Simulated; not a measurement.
# B2FH5Si: a spread of methods and bases, part 2 of 2

Gaussian basis; the settings change from run to run. The steps go on from the part before.

## Step 6: HSE06/STO-3G

This run has charge -1, multiplicity 2, atoms shaken by 0.15 Å, density fitting with def2-universal-jkfit.

Contents of in.yaml:

```yaml
crystal:
  periodic: [false, false, false]
  atoms:
    - {symbol: B, position_ang: [-0.023769, 0.664090, -0.558915]}
    - {symbol: B, position_ang: [1.022355, -0.251438, -1.473547]}
    - {symbol: F, position_ang: [1.317755, -1.082896, -2.196727]}
    - {symbol: Si, position_ang: [-0.275754, -0.303470, 0.863652]}
    - {symbol: H, position_ang: [0.512655, 2.081329, -0.204397]}
    - {symbol: H, position_ang: [-0.923079, 0.993310, -1.072494]}
    - {symbol: H, position_ang: [1.104115, -0.692133, 1.398441]}
    - {symbol: H, position_ang: [-0.809992, -1.610390, 0.536570]}
    - {symbol: H, position_ang: [-1.033818, 0.259167, 2.018513]}
basis:
  gaussian: {orbitals: STO-3G, fitting: {mean_field: def2-universal-jkfit}}
total_charge: -1
magnetization: {spin_polarized: true, initial_magnetization: 1}
hamiltonian: {xc: {name: HSE06}}
```

Launch:

```
> dft run in.yaml --threads 2 --pin off --events-out ev --progress --plain --max-ram 4352MiB
```

The log of the run, cut to the lines that bear on the results:

```text
Functional definition: HSE06
  name "HSE06"
  cite "Heyd, Scuseria & Ernzerhof, J. Chem. Phys. 118, 8207 (2003) doi:10.1063/1.1564060"
  cite "Krukau, Vydrov, Izmaylov & Scuseria, J. Chem. Phys. 125, 224106 (2006) doi:10.1063/1.2404663"
  cite "Heyd & Scuseria, J. Chem. Phys. 120, 7274 (2004) doi:10.1063/1.1668634"
  cite "Ernzerhof & Perdew, J. Chem. Phys. 109, 3313 (1998) doi:10.1063/1.476928"
  cite "Perdew, Burke & Ernzerhof, Phys. Rev. Lett. 77, 3865 (1996) doi:10.1103/PhysRevLett.77.3865"
  parent pbe
[...]
  # The whole range is PBE's own exchange, as in plane waves. The composition of these papers is wPBEh.
[...]
445 factors; integrals over basis functions are off by at most 7.5e-3 eV
445 factors; integrals over basis functions are off by at most 1.8e-7 eV
[...]
mean field -11865.99689461 eV, -436.0673428155 hartree, gradient 4.6e-5 eV, S^2 0.753539; 2 other end points of the search recorded, 0 dependent functions left out
reference -11865.99691341 eV, -436.0673435062 hartree; 20, 19 occupied and 9, 10 virtual orbitals, 445 factors
Total energy: -11865.99691341 eV, -436.0673435062 hartree
```

It took 1.2 s on 2 threads of Arm Neoverse V1, shared host.

⟨S²⟩ 0.754.

## Step 7: LC-wPBE/def2-mTZVPP

Options: unrestricted orbitals, atoms shaken by 0.08 Å.

Contents of in.yaml:

```yaml
crystal:
  periodic: [false, false, false]
  atoms:
    - {symbol: B, position_ang: [-0.042848, 0.769649, -0.678041]}
    - {symbol: B, position_ang: [0.750482, -0.171133, -1.457020]}
    - {symbol: F, position_ang: [1.379072, -0.994974, -1.987782]}
    - {symbol: Si, position_ang: [-0.278023, -0.482462, 1.096808]}
    - {symbol: H, position_ang: [0.541860, 1.780589, -0.163611]}
    - {symbol: H, position_ang: [-1.109429, 1.025453, -1.082978]}
    - {symbol: H, position_ang: [0.928811, -0.673219, 1.565186]}
    - {symbol: H, position_ang: [-0.916859, -1.667139, 0.656859]}
    - {symbol: H, position_ang: [-1.223162, 0.365163, 2.154723]}
basis:
  gaussian: {orbitals: def2-mTZVPP}
magnetization: {spin_polarized: true, initial_magnetization: 0}
hamiltonian: {xc: {name: LC-wPBE}}
```

Same command.

The log of the run, cut to the lines that bear on the results:

```text
Functional definition: LC-wPBE
  name "LC-wPBE"
  cite "Vydrov & Scuseria, J. Chem. Phys. 125, 234109 (2006) doi:10.1063/1.2409292"
  cite "Heyd & Scuseria, J. Chem. Phys. 120, 7274 (2004) doi:10.1063/1.1668634"
  cite "Ernzerhof & Perdew, J. Chem. Phys. 109, 3313 (1998) doi:10.1063/1.476928"
  cite "Perdew, Burke & Ernzerhof, Phys. Rev. Lett. 77, 3865 (1996) doi:10.1103/PhysRevLett.77.3865"
  parent pbe
[...]
1034 factors; their error is unknown
407 factors; integrals over basis functions are off by at most 1.9e-5 eV
[...]
mean field -12023.45456306 eV, -441.8538054024 hartree, gradient 6.7e-5 eV, S^2 0.000000; 0 other end points of the search recorded, 0 dependent functions left out
reference -12023.45456307 eV, -441.8538054027 hartree; 19, 19 occupied and 95, 95 virtual orbitals, 1034 factors
Total energy: -12023.45456307 eV, -441.8538054027 hartree
```

Run time: 2.7 s. Hardware: 2 threads of Arm Neoverse V1, shared host.

⟨S²⟩ 0.000.

## Step 8: PBE-QIDH/def2-SVP

This run has relativity set to none, the search for lower states set to full.

Contents of in.yaml:

```yaml
crystal:
  periodic: [false, false, false]
  atoms:
    - {symbol: B, position_ang: [-0.085193, 0.840634, -0.607453]}
    - {symbol: B, position_ang: [0.793173, -0.141621, -1.441240]}
    - {symbol: F, position_ang: [1.489545, -1.036299, -1.994576]}
    - {symbol: Si, position_ang: [-0.311902, -0.394625, 1.009353]}
    - {symbol: H, position_ang: [0.536495, 1.806614, -0.244463]}
    - {symbol: H, position_ang: [-1.173172, 1.000896, -1.099590]}
    - {symbol: H, position_ang: [0.978999, -0.750234, 1.667479]}
    - {symbol: H, position_ang: [-0.987470, -1.683423, 0.679547]}
    - {symbol: H, position_ang: [-1.152175, 0.311959, 2.013944]}
basis:
  gaussian: {orbitals: def2-SVP}
hamiltonian: {xc: {name: PBE-QIDH}, pseudopotentials: {relativity: none}}
scf: {lower_state_search: full}
```

Same command.

The log of the run, cut to the lines that bear on the results:

```text
Functional definition: PBE-QIDH
  name "PBE-QIDH"
  cite "Brémond, Sancho-García, Pérez-Jiménez & Adamo, J. Chem. Phys. 141, 031101 (2014) doi:10.1063/1.4890314"
  cite "Perdew, Burke & Ernzerhof, Phys. Rev. Lett. 77, 3865 (1996) doi:10.1103/PhysRevLett.77.3865"
[...]
836 factors; integrals over basis functions are off by at most 1.3e-3 eV
[...]
mean field -12005.64679729 eV, -441.1993820809 hartree, gradient 3.9e-6 eV, S^2 0.000000; 0 other end points of the search recorded, 0 dependent functions left out
8 core orbitals not correlated: weight in the atoms' cores, before any rotation towards them, 1.000 or more for the frozen orbitals, at most 0.000 for the correlated occupied ones
reference -12005.64680845 eV, -441.1993824910 hartree; 11, 11 occupied and 66, 66 virtual orbitals, 836 factors
second order -14.55653727 eV of doubles, -0.00000000 eV of singles
Total energy: -12010.49898754 eV, -441.3776967836 hartree
```

It took 1.9 s on 2 threads of Arm Neoverse V1, shared host.

## Step 9: PBE0-DH/6-31++G**

Options: atoms shaken by 0.15 Å, high accuracy.

Contents of in.yaml:

```yaml
crystal:
  periodic: [false, false, false]
  atoms:
    - {symbol: B, position_ang: [-0.063739, 0.884767, -0.757876]}
    - {symbol: B, position_ang: [0.864460, -0.063962, -1.331197]}
    - {symbol: F, position_ang: [1.432279, -0.894084, -2.100477]}
    - {symbol: Si, position_ang: [-0.406083, -0.364628, 1.097941]}
    - {symbol: H, position_ang: [0.493977, 2.001331, -0.358013]}
    - {symbol: H, position_ang: [-1.076638, 0.828418, -1.027756]}
    - {symbol: H, position_ang: [1.313269, -0.575235, 1.592483]}
    - {symbol: H, position_ang: [-1.080897, -1.618970, 0.566298]}
    - {symbol: H, position_ang: [-1.091685, 0.171965, 1.951266]}
basis:
  gaussian: {orbitals: "6-31++G**"}
hamiltonian: {xc: {name: PBE0-DH}}
accuracy: high
output: {forces: true}
```

The command is unchanged.

The log of the run, cut to the lines that bear on the results:

```text
Functional definition: PBE0-DH
  name "PBE0-DH"
  cite "Brémond & Adamo, J. Chem. Phys. 135, 024106 (2011) doi:10.1063/1.3604569"
  cite "Perdew, Burke & Ernzerhof, Phys. Rev. Lett. 77, 3865 (1996) doi:10.1103/PhysRevLett.77.3865"
[...]
2276 factors; integrals over basis functions are off by at most 3.8e-9 eV
[...]
mean field -12014.31066479 eV, -441.5177733387 hartree, gradient 4.4e-8 eV, S^2 0.000000; 0 other end points of the search recorded, 0 dependent functions left out
8 core orbitals not correlated: weight in the atoms' cores, before any rotation towards them, 1.000 or more for the frozen orbitals, at most 0.000 for the correlated occupied ones
reference -12014.31066842 eV, -441.5177734721 hartree; 11, 11 occupied and 91, 91 virtual orbitals, 2276 factors
second order -15.57874631 eV of doubles, -0.00000000 eV of singles
[...]
Total energy: -12016.25801171 eV, -441.5893370180 hartree
Atom 0 at    -0.063739     0.884767    -0.757876 Å, force     2.898123     3.868999     5.653555 eV/Å
Atom 1 at     0.864460    -0.063962    -1.331197 Å, force     1.162998    -2.186070    -2.434587 eV/Å
Atom 2 at     1.432279    -0.894084    -2.100477 Å, force     0.748073    -0.470684     0.362756 eV/Å
Atom 3 at    -0.406083    -0.364628     1.097941 Å, force     8.393460    -3.813501    -7.600819 eV/Å
Atom 4 at     0.493977     2.001331    -0.358013 Å, force    -0.901568    -1.653921    -0.515254 eV/Å
Atom 5 at    -1.076638     0.828418    -1.027756 Å, force    -4.864495    -0.016376    -1.964084 eV/Å
Atom 6 at     1.313269    -0.575235     1.592483 Å, force    -3.026455    -0.079443    -0.312195 eV/Å
Atom 7 at    -1.080897    -1.618970     0.566298 Å, force     0.458379     0.317376     0.550029 eV/Å
Atom 8 at    -1.091685     0.171965     1.951266 Å, force    -4.868515     4.033620     6.260599 eV/Å
Dipole moment:     0.062097    -0.197126    -0.054888 e Å
```

It took 22 s on 2 threads of Arm Neoverse V1, shared host; peak memory 0.54 GiB.

Largest force 11.948 eV/Å, dipole 1.03 D.

## Step 10: revPBE0/STO-3G

This run has unrestricted orbitals, D3(BJ) dispersion, high accuracy, the search for lower states set to light.

Contents of in.yaml:

```yaml
crystal:
  periodic: [false, false, false]
  atoms:
    - {symbol: B, position_ang: [-0.085193, 0.840634, -0.607453]}
    - {symbol: B, position_ang: [0.793173, -0.141621, -1.441240]}
    - {symbol: F, position_ang: [1.489545, -1.036299, -1.994576]}
    - {symbol: Si, position_ang: [-0.311902, -0.394625, 1.009353]}
    - {symbol: H, position_ang: [0.536495, 1.806614, -0.244463]}
    - {symbol: H, position_ang: [-1.173172, 1.000896, -1.099590]}
    - {symbol: H, position_ang: [0.978999, -0.750234, 1.667479]}
    - {symbol: H, position_ang: [-0.987470, -1.683423, 0.679547]}
    - {symbol: H, position_ang: [-1.152175, 0.311959, 2.013944]}
basis:
  gaussian: {orbitals: STO-3G}
magnetization: {spin_polarized: true, initial_magnetization: 0}
hamiltonian: {xc: {name: revPBE0}, dispersion: d3bj}
accuracy: high
scf: {lower_state_search: light}
```

Same command.

The log of the run, cut to the lines that bear on the results:

```text
Functional definition: revPBE0
  name "revPBE0"
  cite "Zhang & Yang, Phys. Rev. Lett. 80, 890 (1998) doi:10.1103/PhysRevLett.80.890"
  cite "Adamo & Barone, J. Chem. Phys. 110, 6158 (1999) doi:10.1063/1.478522"
  cite "Perdew, Burke & Ernzerhof, Phys. Rev. Lett. 77, 3865 (1996) doi:10.1103/PhysRevLett.77.3865"
[...]
571 factors; integrals over basis functions are off by at most 3.4e-8 eV
[...]
mean field -11878.92865023 eV, -436.5425760690 hartree, gradient 6.7e-8 eV, S^2 0.000000; 0 other end points of the search recorded, 0 dependent functions left out
reference -11878.92865225 eV, -436.5425761430 hartree; 19, 19 occupied and 10, 10 virtual orbitals, 571 factors
Total energy: -11879.30333478 eV, -436.5563454723 hartree
```

Run time: 2.1 s. Hardware: 2 threads of Arm Neoverse V1, shared host.

⟨S²⟩ 0.000.

## Step 11: The runs in one table

| level | charge | multiplicity | geometry | functions | energy (eV) | time |
| --- | --- | --- | --- | --- | --- | --- |
| LC-wPBE/x2c-TZVPPall | 0 | 1 | relaxed | 205 | -12044.562 | 3.2 s |
| revPBE/cc-pVTZ-DK | 0 | 1 | relaxed | 194 | -12047.153 | 2.9 s |
| B97/6-31G | 0 | 1 | scaled | 50 | -12017.983 | 1.4 s |
| wB97X/ANO-RCC-VTZP | -1 | 2 | relaxed | 194 | -12048.180 | 91 s |
| HSE06/STO-3G | -1 | 2 | shaken | 29 | -11865.997 | 1.2 s |
| LC-wPBE/def2-mTZVPP | 0 | 1 | shaken | 114 | -12023.455 | 2.7 s |
| PBE-QIDH/def2-SVP | 0 | 1 | relaxed | 85 | -12010.499 | 1.9 s |
| PBE0-DH/6-31++G** | 0 | 1 | shaken | 110 | -12016.258 | 22 s |
| revPBE0/STO-3G | 0 | 1 | relaxed | 29 | -11879.303 | 2.1 s |

## Step 12: Results

This closing draws on all 2 parts.

| quantity | value |
| --- | --- |
| runs | 9 |
| quickest | HSE06/STO-3G, 1.2 s |
| slowest | wB97X/ANO-RCC-VTZP, 91 s |
| spread of total energies, same state and geometry | 167.8 eV |
| dipole, same state and geometry | 2.17 to 2.44 D |

Run time spans a factor of 72, from HSE06/STO-3G to wB97X/ANO-RCC-VTZP. The jobs differ in tasks and options as well as level. Total energies at one charge and spin differ by 168 eV between levels, so only differences within one level mean anything. Some of these runs are scalar-relativistic and others not, which shifts the totals of all-electron atoms past neon by eV; core potentials, where a basis has them, take the core out of the total altogether. At the PBE0-D4/def2-TZVP geometry and in the same state, runs without warnings or point charges leave forces up to 0.98 eV/Å (revPBE/cc-pVTZ-DK), against 11.9 eV/Å where the atoms were moved.
